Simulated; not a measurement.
**MgS: response to strain**

Aim: deform MgS (equal xy, yz and zx engineering shear strains of +2 %) and compute stress, forces and field gradients with LAPW, PAW and all-electron datasets made for the crystal.

Program: an electronic-structure code. Level of theory: DFT PBE, scalar-relativistic. These are calculated values, not measurements.

**1. Starting point**

It takes space group Fm-3m (No. 225, cubic). The conventional cell has a = 5.203 Å, b = 5.203 Å, c = 5.203 Å, α = 90.00°, β = 90.00°, γ = 90.00°. Mg (site symmetry m-3m) is surrounded by 6 S at 2.60 Å. S (site symmetry m-3m) has 6 Mg at 2.60 Å as nearest neighbours.

Structure file:

```cif
data_structure
_symmetry_space_group_name_H-M 'Fm-3m'
_symmetry_Int_Tables_number 225
_cell_length_a 5.2033
_cell_length_b 5.2033
_cell_length_c 5.2033
_cell_angle_alpha 90.000
_cell_angle_beta 90.000
_cell_angle_gamma 90.000
_cell_volume 140.88
loop_
_atom_site_label
_atom_site_type_symbol
_atom_site_symmetry_multiplicity
_atom_site_Wyckoff_symbol
_atom_site_fract_x
_atom_site_fract_y
_atom_site_fract_z
_atom_site_occupancy
Mg1 Mg 4 a 0.00000 0.00000 0.00000 1
S1 S 4 b 0.50000 0.00000 0.00000 1
```

The file gives the conventional cell by its symmetry; the runs use the cell typed in the input.

Atoms are numbered in the order of the input: Mg1, S2.

**2. After the deformation**

Space group Fm-3m before, R-3m after.

**3. LAPW, all electrons**

input.yaml

```yaml
crystal:
  lattice:
    - [0.052033, 2.6276665, 2.6276665]
    - [2.6276665, 0.052033, 2.6276665]
    - [2.6276665, 2.6276665, 0.052033]
  atoms:
    - { symbol: Mg, position: [0.0, 0.0, 0.0] }
    - { symbol: S, position: [0.5, 0.5, 0.5] }
kpoints:
  mp_grid: { grid: [8, 8, 8] }
  band_path:
    path:
      - [0.0, 0.0, 0.0]
      - [0.5, 0.5, 0.5]
      - [0.2451701269, 0.5, 0.7548298731]
      - [-0.2451701269, 0.2451701269, 0.5]
      - [0.0, 0.0, 0.5]
      - [0.0, 0.0, 0.0]
      - [-0.3725850634, 0.0, 0.3725850634]
      - [0.0, 0.3725850634, 0.6274149366]
      - [0.0, 0.5, 0.5]
    npoints: 5
scf:
  occupations: { method: fermi_dirac, width: 0.01 }
hamiltonian:
  xc: pbe
  pseudopotentials: { kind: all_electron, lapw: { basis_error: 0.00025 } }
output:
  forces: true
  stress: true
  eigenvalues: true
```

Run with:

```bash
$ dft run input.yaml --threads 1 --pin off --max-ram 3072MiB --backend cpu --events-out ev --progress --plain --runs-dir out
```

The log of the run, cut to the lines that bear on the results:

```text
LAPW: plane waves up to 7.540 Å⁻¹, error target 2.5e-4 eV per atom; small_component_spin mean_spin; Mg in spheres of 1.326 Å, 10 of its electrons in bands, Dirac shells []; S in spheres of 1.276 Å, 14 of its electrons in bands, Dirac shells []
[...]
Pseudopotentials: kind: all_electron
Pseudopotential: Mg, LAPW, valence charge 10, Koelling and Harmon's equation, gaussian nucleus
Pseudopotential: S, LAPW, valence charge 14, Koelling and Harmon's equation, gaussian nucleus
Functional definition: PBE
[...]
Crystal: 2 atoms, lattice volume = 35.208 Å³
Basis set: ecut = 216.6149929321631 eV, 259 PW (Γ), exchange–correlation at level 2
Bands: 16, of which v1, the nominal top of the filled ones, is band 12 counted from 1 (11 counted from 0)
Symmetry: 12 space group operations
Space group: R-3m (ITA 166), of the structure as read, at distance tolerance 3.3e-5 Å
k-points: 65 of 512
[...]
SCF iter   1: F=—  HF=-16317.333379 eV  |F-HF|=—  |Δ(HF+E_count)|=         —  Δρ=4.02e-2  dr2=9.90e-1  ethr=4.12e-3  ⟨swp⟩=2.0  Hψ=7282  notcnv=0
[...]
the basis was enlarged: its passes take 598.7 KiB over the memory plan, 1 of 1 planned eigensolver slots
[...]
SCF iter   7: F=-16316.934863 eV  HF=-16316.934863 eV  |F-HF|=6.69e-10  |Δ(HF+E_count)|=   3.27e-8  Δρ=1.14e-6  dr2=2.97e-10  ethr=8.66e-11  ⟨swp⟩=3.0  Hψ=2997  notcnv=0
[...]
NSCF: frozen V_eff on 41 k-points
SCF converged after 7 iterations
Free energy (F): -16316.934863 eV
[...]
E sigma→0 (E₀):  -16316.934863 eV
Fermi energy:    8.139976 eV
[...]
--- Forces (eV/Å), atoms counted from 1 ---
  atom   1  Mg    -0.00000000    -0.00000000     0.00000000
  atom   2  S      0.00000000     0.00000000    -0.00000000
[...]
--- Stress (GPa, compression-positive) ---
        1.176168      -1.129238      -1.129238
       -1.129238       1.176168      -1.129238
       -1.129238      -1.129238       1.176168
  P = ⅓ Tr σ = 1.1762 GPa (11.762 kbar)
--- Band table (eV; the first three rows and the last of 65) ---
  k-point 0: bands = ["-197.0648", "-141.8355", "-141.8259", "-141.8259", "-68.0141", "-34.7692", "-34.7692", "-34.7630", "-5.9577", "6.5228", "6.8033", "6.8033", "10.4054", "14.3282", "14.7964", "14.7964"]
[...]
```

Run time: 11 s. Hardware: 1 thread of Arm Neoverse V1, shared host; peak memory 0.3 GiB.

In short: pressure 1.18 GPa; gap 2.68 eV, indirect from Γ to F.

**4. PAW on the default files**

input.yaml

```yaml
crystal:
  lattice:
    - [0.052033, 2.6276665, 2.6276665]
    - [2.6276665, 0.052033, 2.6276665]
    - [2.6276665, 2.6276665, 0.052033]
  atoms:
    - { symbol: Mg, position: [0.0, 0.0, 0.0] }
    - { symbol: S, position: [0.5, 0.5, 0.5] }
kpoints:
  mp_grid: { grid: [8, 8, 8] }
scf:
  occupations: { method: fermi_dirac, width: 0.01 }
hamiltonian:
  xc: pbe
  pseudopotentials: { kind: paw }
output:
  forces: true
  stress: true
  eigenvalues: true
  efg: { contact_densities: true }
```

Run with:

```bash
$ dft run input.yaml --threads 1 --pin off --max-ram 3072MiB --backend cpu --events-out ev --progress --plain --runs-dir out
```

The log of the run, cut to the lines that bear on the results:

```text
[...]
Pseudopotentials: kind: paw
Pseudopotential: Mg, paw, valence charge 10, recommended cutoff 420 eV (normal)
Pseudopotential: S, paw, valence charge 6, recommended cutoff 420 eV (normal)
Functional definition: PBE
[...]
Crystal: 2 atoms, lattice volume = 35.208 Å³
Basis set: ecut = 420 eV, 683 PW (Γ), exchange–correlation on 50×50×50 points (8 copies of the dense FFT grid, shifted against one another)
Bands: 12, of which v1, the nominal top of the filled ones, is band 8 counted from 1 (7 counted from 0)
Symmetry: 12 space group operations
Space group: R-3m (ITA 166), of the structure as read, at distance tolerance 3.3e-5 Å
k-points: 65 of 512
[...]
SCF iter   1: F=—  HF=-2828.739478 eV  |F-HF|=—  |Δ(HF+E_count)|=         —  Δρ=4.09e-4  dr2=3.63e-5  ethr=1.77e-3  ⟨swp⟩=7.3  Hψ=5053  notcnv=0
[...]
Fermi energy:    7.827157 eV
[...]
--- Forces (eV/Å), atoms counted from 1 ---
  atom   1  Mg     0.00000000    -0.00000000     0.00000000
  atom   2  S     -0.00000000     0.00000000    -0.00000000
[...]
--- Stress (GPa, compression-positive) ---
        1.187796      -1.129273      -1.129273
       -1.129273       1.187796      -1.129273
       -1.129273      -1.129273       1.187796
  P = ⅓ Tr σ = 1.1878 GPa (11.878 kbar)
--- PAW observables at the nuclei: V_zz in 10²¹ V/m², potentials from the cell's mean, atoms counted from 1 ---
  atom   1  Mg V_zz =    -0.108652   η = 0.0000   by run symmetry: allowed
            electrostatic potential = -1100.979114 V   contact ρ = 7796.638046 e/Å³
  atom   2  S  V_zz =    +1.151272   η = 0.0000   by run symmetry: allowed
            electrostatic potential = -1633.458802 V   contact ρ = 19763.898040 e/Å³
--- Band table (eV; the first three rows and the last of 65) ---
  k-point 0: bands = ["-68.3283", "-35.0821", "-35.0821", "-35.0755", "-6.2734", "6.2082", "6.4888", "6.4888", "10.0950", "14.0104", "14.4783", "14.4783"]
[...]
```

It took 2.6 s on 1 thread of Arm Neoverse V1, shared host; peak memory 0.3 GiB.

This run gives: pressure 1.19 GPa; gap on the k mesh 2.68 eV; Vzz Mg1 -0.11 (η = 0.00), S2 1.15 (η = 0.00) (10²¹ V/m²).

**5. All-electron PAW on datasets made for the crystal**

Changes to input.yaml since step 4:

```diff
@@ -14,3 +14,3 @@
   xc: pbe
-  pseudopotentials: { kind: paw }
+  pseudopotentials: { kind: all_electron, datasets: crystal }
 output:
```

Run with:

```bash
$ dft run input.yaml --threads 1 --pin off --max-ram 3072MiB --backend cpu --events-out ev --progress --plain --runs-dir out
```

The log of the run, cut to the lines that bear on the results:

```text
[...]
Pseudopotentials: kind: all_electron
Pseudopotential: Mg, paw, valence charge 10, recommended cutoff 200 eV (normal), Koelling and Harmon's equation, gaussian nucleus
Pseudopotential: S, paw, valence charge 6, recommended cutoff 200 eV (normal), Koelling and Harmon's equation, gaussian nucleus
Functional definition: PBE
[...]
Crystal: 2 atoms, lattice volume = 35.208 Å³
Basis set: ecut = 200 eV, 235 PW (Γ), exchange–correlation on 36×36×36 points (8 copies of the dense FFT grid, shifted against one another)
Bands: 8, of which v1, the nominal top of the filled ones, is band 4 counted from 1 (3 counted from 0)
Symmetry: 12 space group operations
Space group: R-3m (ITA 166), of the structure as read, at distance tolerance 3.3e-5 Å
k-points: 65 of 512
[...]
--- Forces (eV/Å), atoms counted from 1 ---
  atom   1  Mg     0.00000000    -0.00000000     0.00000000
  atom   2  S     -0.00000000     0.00000000    -0.00000000
[...]
--- Stress (GPa, compression-positive) ---
        1.175405      -1.129463      -1.129463
       -1.129463       1.175405      -1.129463
       -1.129463      -1.129463       1.175405
  P = ⅓ Tr σ = 1.1754 GPa (11.754 kbar)
  It holds what live shells' own plane waves past their cutoff add
--- PAW observables at the nuclei: V_zz in 10²¹ V/m², potentials from the cell's mean, atoms counted from 1 ---
  atom   1  Mg V_zz =    -0.109654   η = 0.0000   by run symmetry: allowed
            electrostatic potential = -1100.978737 V   contact ρ = 7801.025005 e/Å³
  atom   2  S  V_zz =    +1.150202   η = 0.0000   by run symmetry: allowed
            electrostatic potential = -1633.257118 V   contact ρ = 19781.996684 e/Å³
--- Band table (eV; the first three rows and the last of 65) ---
  k-point 0: bands = ["-5.9578", "6.5227", "6.8031", "6.8031", "10.4054", "14.3281"]
[...]
```

Run time: 4.2 s. Hardware: 1 thread of Arm Neoverse V1, shared host; peak memory 0.38 GiB.

In short: pressure 1.18 GPa; gap on the k mesh 2.68 eV; Vzz Mg1 -0.11 (η = 0.00), S2 1.15 (η = 0.00) (10²¹ V/m²).

**6. Stress and forces compared**

Stress (GPa, compression positive):

```
          method    xx    yy    zz     yz     xz     xy
            LAPW  1.18  1.18  1.18  -1.13  -1.13  -1.13
             PAW  1.19  1.19  1.19  -1.13  -1.13  -1.13
crystal datasets  1.18  1.18  1.18  -1.13  -1.13  -1.13
```

| method | pressure (GPa) | gap on the k mesh (eV) | Vzz Mg1 (10²¹ V/m²) | Vzz S2 (10²¹ V/m²) | SCF cycles, all passes |
| --- | --- | --- | --- | --- | --- |
| LAPW | 1.18 | 2.68 | – | – | 7 |
| PAW | 1.19 | 2.68 | -0.11 | 1.15 | 6 |
| crystal datasets | 1.18 | 2.68 | -0.11 | 1.15 | 7 |

**7. What came out**

| quantity | value |
| --- | --- |
| pressure | LAPW 1.18, PAW 1.19, crystal datasets 1.18 GPa |
| largest shear or deviatoric stress (LAPW) | 1.13 GPa |

**Reading.** The largest part of the stress beyond the pressure is 1.13 GPa in size; the atoms are carried along and not relaxed. No run of the undeformed cell stands beside it, so the pressure holds what the given cell had before the change. PAW: stress within 0.01 GPa of LAPW. Crystal datasets: stress within 0.01 GPa of LAPW.
